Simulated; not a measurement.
# CH2BClOS: one molecule under many settings, part 2 of 2

Gaussian basis; the settings change from run to run. The steps go on from the part before.

### 6 BLYP/def2-SVP

Options: finite nuclei, D4 dispersion, the search for lower states set to full.

Contents of in.yaml:

```yaml
crystal:
  periodic: [false, false, false]
  atoms:
    - {symbol: O, position_ang: [-1.321683, 1.400106, 0.828533]}
    - {symbol: C, position_ang: [-0.507218, 0.524668, 0.700497]}
    - {symbol: B, position_ang: [0.017922, 0.007270, -0.724467]}
    - {symbol: S, position_ang: [1.220812, -1.297123, -0.806603]}
    - {symbol: Cl, position_ang: [-0.593266, 0.725444, -2.180144]}
    - {symbol: H, position_ang: [-0.082107, 0.032936, 1.610474]}
    - {symbol: H, position_ang: [1.326740, -1.461403, 0.526009]}
basis:
  gaussian: {orbitals: def2-SVP, nuclear_model: gaussian}
hamiltonian: {xc: {name: BLYP}, dispersion: d4}
scf: {lower_state_search: full}
```

On the command line:

```
dft run in.yaml --threads 2 --pin off --events-out ev --progress --plain --max-ram 4352MiB
```

Standard output:

```text
Functional definition: BLYP
  name "BLYP"
  cite "Becke, Phys. Rev. A 38, 3098 (1988) doi:10.1103/PhysRevA.38.3098"
  cite "Lee, Yang & Parr, Phys. Rev. B 37, 785 (1988) doi:10.1103/PhysRevB.37.785"
  parameter beta = 0.0042
  parameter a = 0.04918
  parameter b = 0.132
  parameter c = 0.2533
  parameter d = 0.349
  exchange = b88_x(beta = beta)
  correlation = lyp_c(a = a, b = b, c = c, d = d)
971 factors; their error is unknown
mean field evaluation 1: about -27135.4568 eV, gradient 4.7e1 eV
mean field evaluation 2: about -27061.7819 eV, gradient 1.5e2 eV
mean field evaluation 4: about -27140.0202 eV, gradient 1.8e1 eV
mean field evaluation 8: about -27140.7545 eV, gradient 1.5e-1 eV
mean field evaluation 16: about -27140.7048 eV, gradient 1.3e-4 eV
mean field -27140.70480266 eV, -997.4025048675 hartree, gradient 1.3e-5 eV, S^2 0.000000; 0 other end points of the search recorded, 0 dependent functions left out
reference -27140.70507398 eV, -997.4025148382 hartree; 27, 27 occupied and 61, 61 virtual orbitals, 971 factors
Total energy: -27141.12003171 eV, -997.4177642533 hartree
```

Wall time 1.4 s (2 threads of Arm Neoverse V1, shared host).

### 7 HSE06/x2c-TZVPPall

Set apart from the defaults: charge -1, multiplicity 2.

in.yaml, as its differences from that of step 6:

```diff
@@ -11,4 +11,6 @@
 basis:
-  gaussian: {orbitals: def2-SVP, nuclear_model: gaussian}
-hamiltonian: {xc: {name: BLYP}, dispersion: d4}
-scf: {lower_state_search: full}
+  gaussian: {orbitals: x2c-TZVPPall}
+total_charge: -1
+magnetization: {spin_polarized: true, initial_magnetization: 1}
+hamiltonian: {xc: {name: HSE06}}
+output: {forces: true}
```

Same command.

Standard output:

```text
Functional definition: HSE06
  name "HSE06"
  cite "Heyd, Scuseria & Ernzerhof, J. Chem. Phys. 118, 8207 (2003) doi:10.1063/1.1564060"
  cite "Krukau, Vydrov, Izmaylov & Scuseria, J. Chem. Phys. 125, 224106 (2006) doi:10.1063/1.2404663"
  cite "Heyd & Scuseria, J. Chem. Phys. 120, 7274 (2004) doi:10.1063/1.1668634"
  cite "Ernzerhof & Perdew, J. Chem. Phys. 109, 3313 (1998) doi:10.1063/1.476928"
  cite "Perdew, Burke & Ernzerhof, Phys. Rev. Lett. 77, 3865 (1996) doi:10.1103/PhysRevLett.77.3865"
  parent pbe
  parameter a = 0.25
  parameter omega = 0.11/bohr
  # The whole range is PBE's own exchange, as in plane waves. The composition of these papers is wPBEh.
  exchange = pbe_x - a*pbe_x_sr(omega) + a*exact_x_sr(omega)
  correlation = pbe_c
1230 factors; their error is unknown
83 factors; integrals over basis functions are off by at most 5.3e-7 eV
mean field evaluation 1: about -27209.5634 eV, gradient 2.5e1 eV
mean field evaluation 2: about -27191.6071 eV, gradient 6.5e1 eV
mean field evaluation 4: about -27212.5477 eV, gradient 5.8e0 eV
mean field evaluation 8: about -27212.6756 eV, gradient 1.7e-1 eV
mean field evaluation 16: about -27212.7417 eV, gradient 3.5e-3 eV
mean field -27212.74168374 eV, -1000.0498114187 hartree, gradient 2.4e-5 eV, S^2 0.755477; 0 other end points of the search recorded, 0 dependent functions left out
the calculation of the forces begins
reference -27212.74171910 eV, -1000.0498127181 hartree; 28, 27 occupied and 177, 178 virtual orbitals, 1230 factors
Total energy: -27212.74171910 eV, -1000.0498127181 hartree
Relativity: scalar
Atom 0 at    -1.321683     1.400106     0.828533 Å, force    -2.324219     2.485368     0.849037 eV/Å
Atom 1 at    -0.507218     0.524668     0.700497 Å, force     2.348708    -2.442408    -2.797844 eV/Å
Atom 2 at     0.017922     0.007270    -0.724467 Å, force    -0.968489     0.931711     3.346051 eV/Å
Atom 3 at     1.220812    -1.297123    -0.806603 Å, force     1.160414    -1.247253    -0.318617 eV/Å
Atom 4 at    -0.593266     0.725444    -2.180144 Å, force    -0.401559     0.482612    -1.306605 eV/Å
Atom 5 at    -0.082107     0.032936     1.610474 Å, force     0.227347    -0.256040     0.242027 eV/Å
Atom 6 at     1.326740    -1.461403     0.526009 Å, force    -0.042202     0.046011    -0.014049 eV/Å
Dipole moment:     0.372864    -0.393186    -0.293262 e Å
```

Run time: 12 s. Hardware: 2 threads of Arm Neoverse V1, shared host; peak memory 0.7 GiB.

Largest force 4.394 eV/Å, ⟨S²⟩ 0.755.

### 8 revPBE0/def2-mTZVP

This run has atoms shaken by 0.08 Å, D3(BJ) dispersion.

Contents of in.yaml:

```yaml
crystal:
  periodic: [false, false, false]
  atoms:
    - {symbol: O, position_ang: [-1.399454, 1.305926, 0.854692]}
    - {symbol: C, position_ang: [-0.541169, 0.453639, 0.768009]}
    - {symbol: B, position_ang: [0.094135, 0.012409, -0.804842]}
    - {symbol: S, position_ang: [1.234097, -1.313106, -0.853808]}
    - {symbol: Cl, position_ang: [-0.763421, 0.924838, -2.207987]}
    - {symbol: H, position_ang: [-0.057947, -0.064544, 1.674627]}
    - {symbol: H, position_ang: [1.246513, -1.569525, 0.385384]}
basis:
  gaussian: {orbitals: def2-mTZVP}
hamiltonian: {xc: {name: revPBE0}, dispersion: d3bj}
```

Same command.

Standard output:

```text
Functional definition: revPBE0
  name "revPBE0"
  cite "Zhang & Yang, Phys. Rev. Lett. 80, 890 (1998) doi:10.1103/PhysRevLett.80.890"
  cite "Adamo & Barone, J. Chem. Phys. 110, 6158 (1999) doi:10.1063/1.478522"
  cite "Perdew, Burke & Ernzerhof, Phys. Rev. Lett. 77, 3865 (1996) doi:10.1103/PhysRevLett.77.3865"
  parameter a = 0.25
  parameter kappa = 1.245
  parameter beta = 0.06672455060314922
  exchange = (1 - a)*pbe_x(kappa = kappa, mu = beta*pi^2/3) + a*exact_x
  correlation = pbe_c(beta = beta)
1056 factors; their error is unknown
mean field evaluation 1: about -27144.0860 eV, gradient 4.1e1 eV
mean field evaluation 2: about -27134.8518 eV, gradient 8.0e1 eV
mean field evaluation 4: about -27147.3500 eV, gradient 4.4e0 eV
mean field evaluation 8: about -27147.3946 eV, gradient 1.3e-1 eV
mean field evaluation 16: about -27147.5257 eV, gradient 1.3e-4 eV
mean field -27147.52566341 eV, -997.6531668766 hartree, gradient 2.1e-5 eV, S^2 0.000000; 0 other end points of the search recorded, 0 dependent functions left out
reference -27147.52569734 eV, -997.6531681234 hartree; 27, 27 occupied and 85, 85 virtual orbitals, 1056 factors
Total energy: -27147.91225296 eV, -997.6673737803 hartree
```

It took 2.1 s on 2 threads of Arm Neoverse V1, shared host.

### 9 wPBEh/STO-3G

This run has density fitting with cc-pVTZ-jkfit, relativity set to scalar, high accuracy.

Contents of in.yaml:

```yaml
crystal:
  periodic: [false, false, false]
  atoms:
    - {symbol: O, position_ang: [-1.321683, 1.400106, 0.828533]}
    - {symbol: C, position_ang: [-0.507218, 0.524668, 0.700497]}
    - {symbol: B, position_ang: [0.017922, 0.007270, -0.724467]}
    - {symbol: S, position_ang: [1.220812, -1.297123, -0.806603]}
    - {symbol: Cl, position_ang: [-0.593266, 0.725444, -2.180144]}
    - {symbol: H, position_ang: [-0.082107, 0.032936, 1.610474]}
    - {symbol: H, position_ang: [1.326740, -1.461403, 0.526009]}
basis:
  gaussian: {orbitals: STO-3G, fitting: {mean_field: cc-pVTZ-jkfit}}
hamiltonian: {xc: {name: wPBEh}, pseudopotentials: {relativity: scalar}}
accuracy: high
output: {forces: true}
```

The command is unchanged.

Standard output:

```text
Functional definition: wPBEh
  name "wPBEh"
  cite "Heyd, Scuseria & Ernzerhof, J. Chem. Phys. 118, 8207 (2003) doi:10.1063/1.1564060"
  cite "Krukau, Vydrov, Izmaylov & Scuseria, J. Chem. Phys. 125, 224106 (2006) doi:10.1063/1.2404663"
  cite "Heyd & Scuseria, J. Chem. Phys. 120, 7274 (2004) doi:10.1063/1.1668634"
  cite "Ernzerhof & Perdew, J. Chem. Phys. 109, 3313 (1998) doi:10.1063/1.476928"
  cite "Perdew, Burke & Ernzerhof, Phys. Rev. Lett. 77, 3865 (1996) doi:10.1103/PhysRevLett.77.3865"
  parent pbe
  parameter a = 0.25
  parameter omega = 0.11/bohr
  exchange = wpbe_x - a*pbe_x_sr(omega) + a*exact_x_sr(omega)
  correlation = pbe_c
539 factors; integrals over basis functions are off by at most 8.2e-4 eV
539 factors; integrals over basis functions are off by at most 2.2e-10 eV
mean field evaluation 1: about -26887.4935 eV, gradient 2.6e1 eV
mean field evaluation 2: about -26881.1425 eV, gradient 5.7e1 eV
mean field evaluation 4: about -26889.6649 eV, gradient 1.7e0 eV
mean field evaluation 8: about -26889.6743 eV, gradient 1.9e-2 eV
mean field evaluation 16: about -26889.6743 eV, gradient 1.8e-7 eV
mean field -26889.67426139 eV, -988.1773026304 hartree, gradient 1.1e-8 eV, S^2 0.000000; 0 other end points of the search recorded, 0 dependent functions left out
the calculation of the forces begins
reference -26889.67426325 eV, -988.1773026985 hartree; 27, 27 occupied and 8, 8 virtual orbitals, 539 factors
Total energy: -26889.67426325 eV, -988.1773026985 hartree
Relativity: scalar
Atom 0 at    -1.321683     1.400106     0.828533 Å, force    -3.742962     4.021914     0.642634 eV/Å
Atom 1 at    -0.507218     0.524668     0.700497 Å, force     3.151164    -3.366200    -1.080591 eV/Å
Atom 2 at     0.017922     0.007270    -0.724467 Å, force     1.260788    -1.418371     1.328700 eV/Å
Atom 3 at     1.220812    -1.297123    -0.806603 Å, force    -0.492466     0.556109    -0.558330 eV/Å
Atom 4 at    -0.593266     0.725444    -2.180144 Å, force    -0.516599     0.602318    -1.109650 eV/Å
Atom 5 at    -0.082107     0.032936     1.610474 Å, force     0.374579    -0.415911     0.304535 eV/Å
Atom 6 at     1.326740    -1.461403     0.526009 Å, force    -0.034504     0.020142     0.472702 eV/Å
Dipole moment:     0.396574    -0.442993     0.350506 e Å
```

It took 2 s on 2 threads of Arm Neoverse V1, shared host.

Largest force 5.532 eV/Å, dipole 3.32 D.

### 10 RPA/6-31G*

Set apart from the defaults: a point charge of -1.00 e beside it, the search for lower states set to full.

in.yaml, as its differences from that of step 9:

```diff
@@ -11,5 +11,5 @@
 basis:
-  gaussian: {orbitals: STO-3G, fitting: {mean_field: cc-pVTZ-jkfit}}
-hamiltonian: {xc: {name: wPBEh}, pseudopotentials: {relativity: scalar}}
-accuracy: high
-output: {forces: true}
+  gaussian: {orbitals: "6-31G*", point_charges: [{charge: -1.00, position_ang: [5.223, 0.344, 0.305]}]}
+hamiltonian: {xc: {name: PBE0}}
+correlation: {method: rpa}
+scf: {lower_state_search: full}
```

Launched as before.

Standard output:

```text
Functional definition: PBE0
  name "PBE0"
  cite "Adamo & Barone, J. Chem. Phys. 110, 6158 (1999) doi:10.1063/1.478522"
  cite "Perdew, Burke & Ernzerhof, Phys. Rev. Lett. 77, 3865 (1996) doi:10.1103/PhysRevLett.77.3865"
  parent pbe
  parameter a = 0.25
  parameter kappa = 0.804
  parameter beta = 0.06672455060314922
  exchange = (1 - a)*pbe_x(kappa = kappa, mu = beta*pi^2/3) + a*exact_x
  correlation = pbe_c(beta = beta)
810 factors; integrals over basis functions are off by at most 8.3e-4 eV
mean field evaluation 1: about -27135.6120 eV, gradient 3.9e1 eV
mean field evaluation 2: about -27135.8201 eV, gradient 3.9e1 eV
mean field evaluation 4: about -27138.8262 eV, gradient 8.9e0 eV
mean field evaluation 8: about -27139.0179 eV, gradient 2.7e-1 eV
mean field evaluation 16: about -27139.0181 eV, gradient 6.1e-5 eV
mean field -27139.01811501 eV, -997.3405202395 hartree, gradient 2.6e-6 eV, S^2 0.000000; 0 other end points of the search recorded, 0 dependent functions left out
13 core orbitals not correlated: weight in the atoms' cores, before any rotation towards them, 1.000 or more for the frozen orbitals, at most 0.000 for the correlated occupied ones
reference -27091.74639236 eV, -995.6033164740 hartree; 14, 14 occupied and 60, 60 virtual orbitals, 810 factors
Total energy: -27116.21540583 eV, -996.5025361333 hartree
```

It took 2.5 s on 2 threads of Arm Neoverse V1, shared host.

### 11 All runs side by side

| level | charge | multiplicity | geometry | functions | energy (eV) | time |
| --- | --- | --- | --- | --- | --- | --- |
| r2SCANh/6-31G | 1 | 2 | relaxed | 57 | -27134.644 | 8 s |
| B2PLYP/def2-mTZVPP | 0 | 1 | scaled | 126 | -27142.665 | 7 s |
| BHLYP/def2-TZVP | 0 | 1 | shaken, point charge | 179 | -27150.906 | 5.5 s |
| SPW92/cc-pVTZ | 0 | 1 | relaxed | 186 | -27045.032 | 2.2 s |
| BLYP/def2-SVP | 0 | 1 | relaxed | 88 | -27141.120 | 1.4 s |
| HSE06/x2c-TZVPPall | -1 | 2 | relaxed | 205 | -27212.742 | 12 s |
| revPBE0/def2-mTZVP | 0 | 1 | shaken | 112 | -27147.912 | 2.1 s |
| wPBEh/STO-3G | 0 | 1 | relaxed | 35 | -26889.674 | 2 s |
| RPA/6-31G* | 0 | 1 | relaxed, point charge | 87 | -27116.215 | 2.5 s |

### 12 What came out

The summary covers parts 1 to 2.

| quantity | value |
| --- | --- |
| runs | 9 |
| quickest | BLYP/def2-SVP, 1.4 s |
| slowest | HSE06/x2c-TZVPPall, 12 s |
| spread of total energies, same state and geometry | 251.4 eV |
| dipole, same state and geometry | 2.72 to 3.32 D |

In words: Run time spans a factor of 9, from BLYP/def2-SVP to HSE06/x2c-TZVPPall. The jobs differ in tasks and options as well as level. The totals spread over 251 eV; they can't be compared across methods or bases. Some of these runs are scalar-relativistic and others not, which shifts the totals of all-electron atoms past neon by eV; core potentials, where a basis has them, take the core out of the total altogether. At the PBE0-D4/def2-TZVP geometry and in the same state, runs without warnings or point charges leave forces up to 5.53 eV/Å (wPBEh/STO-3G).
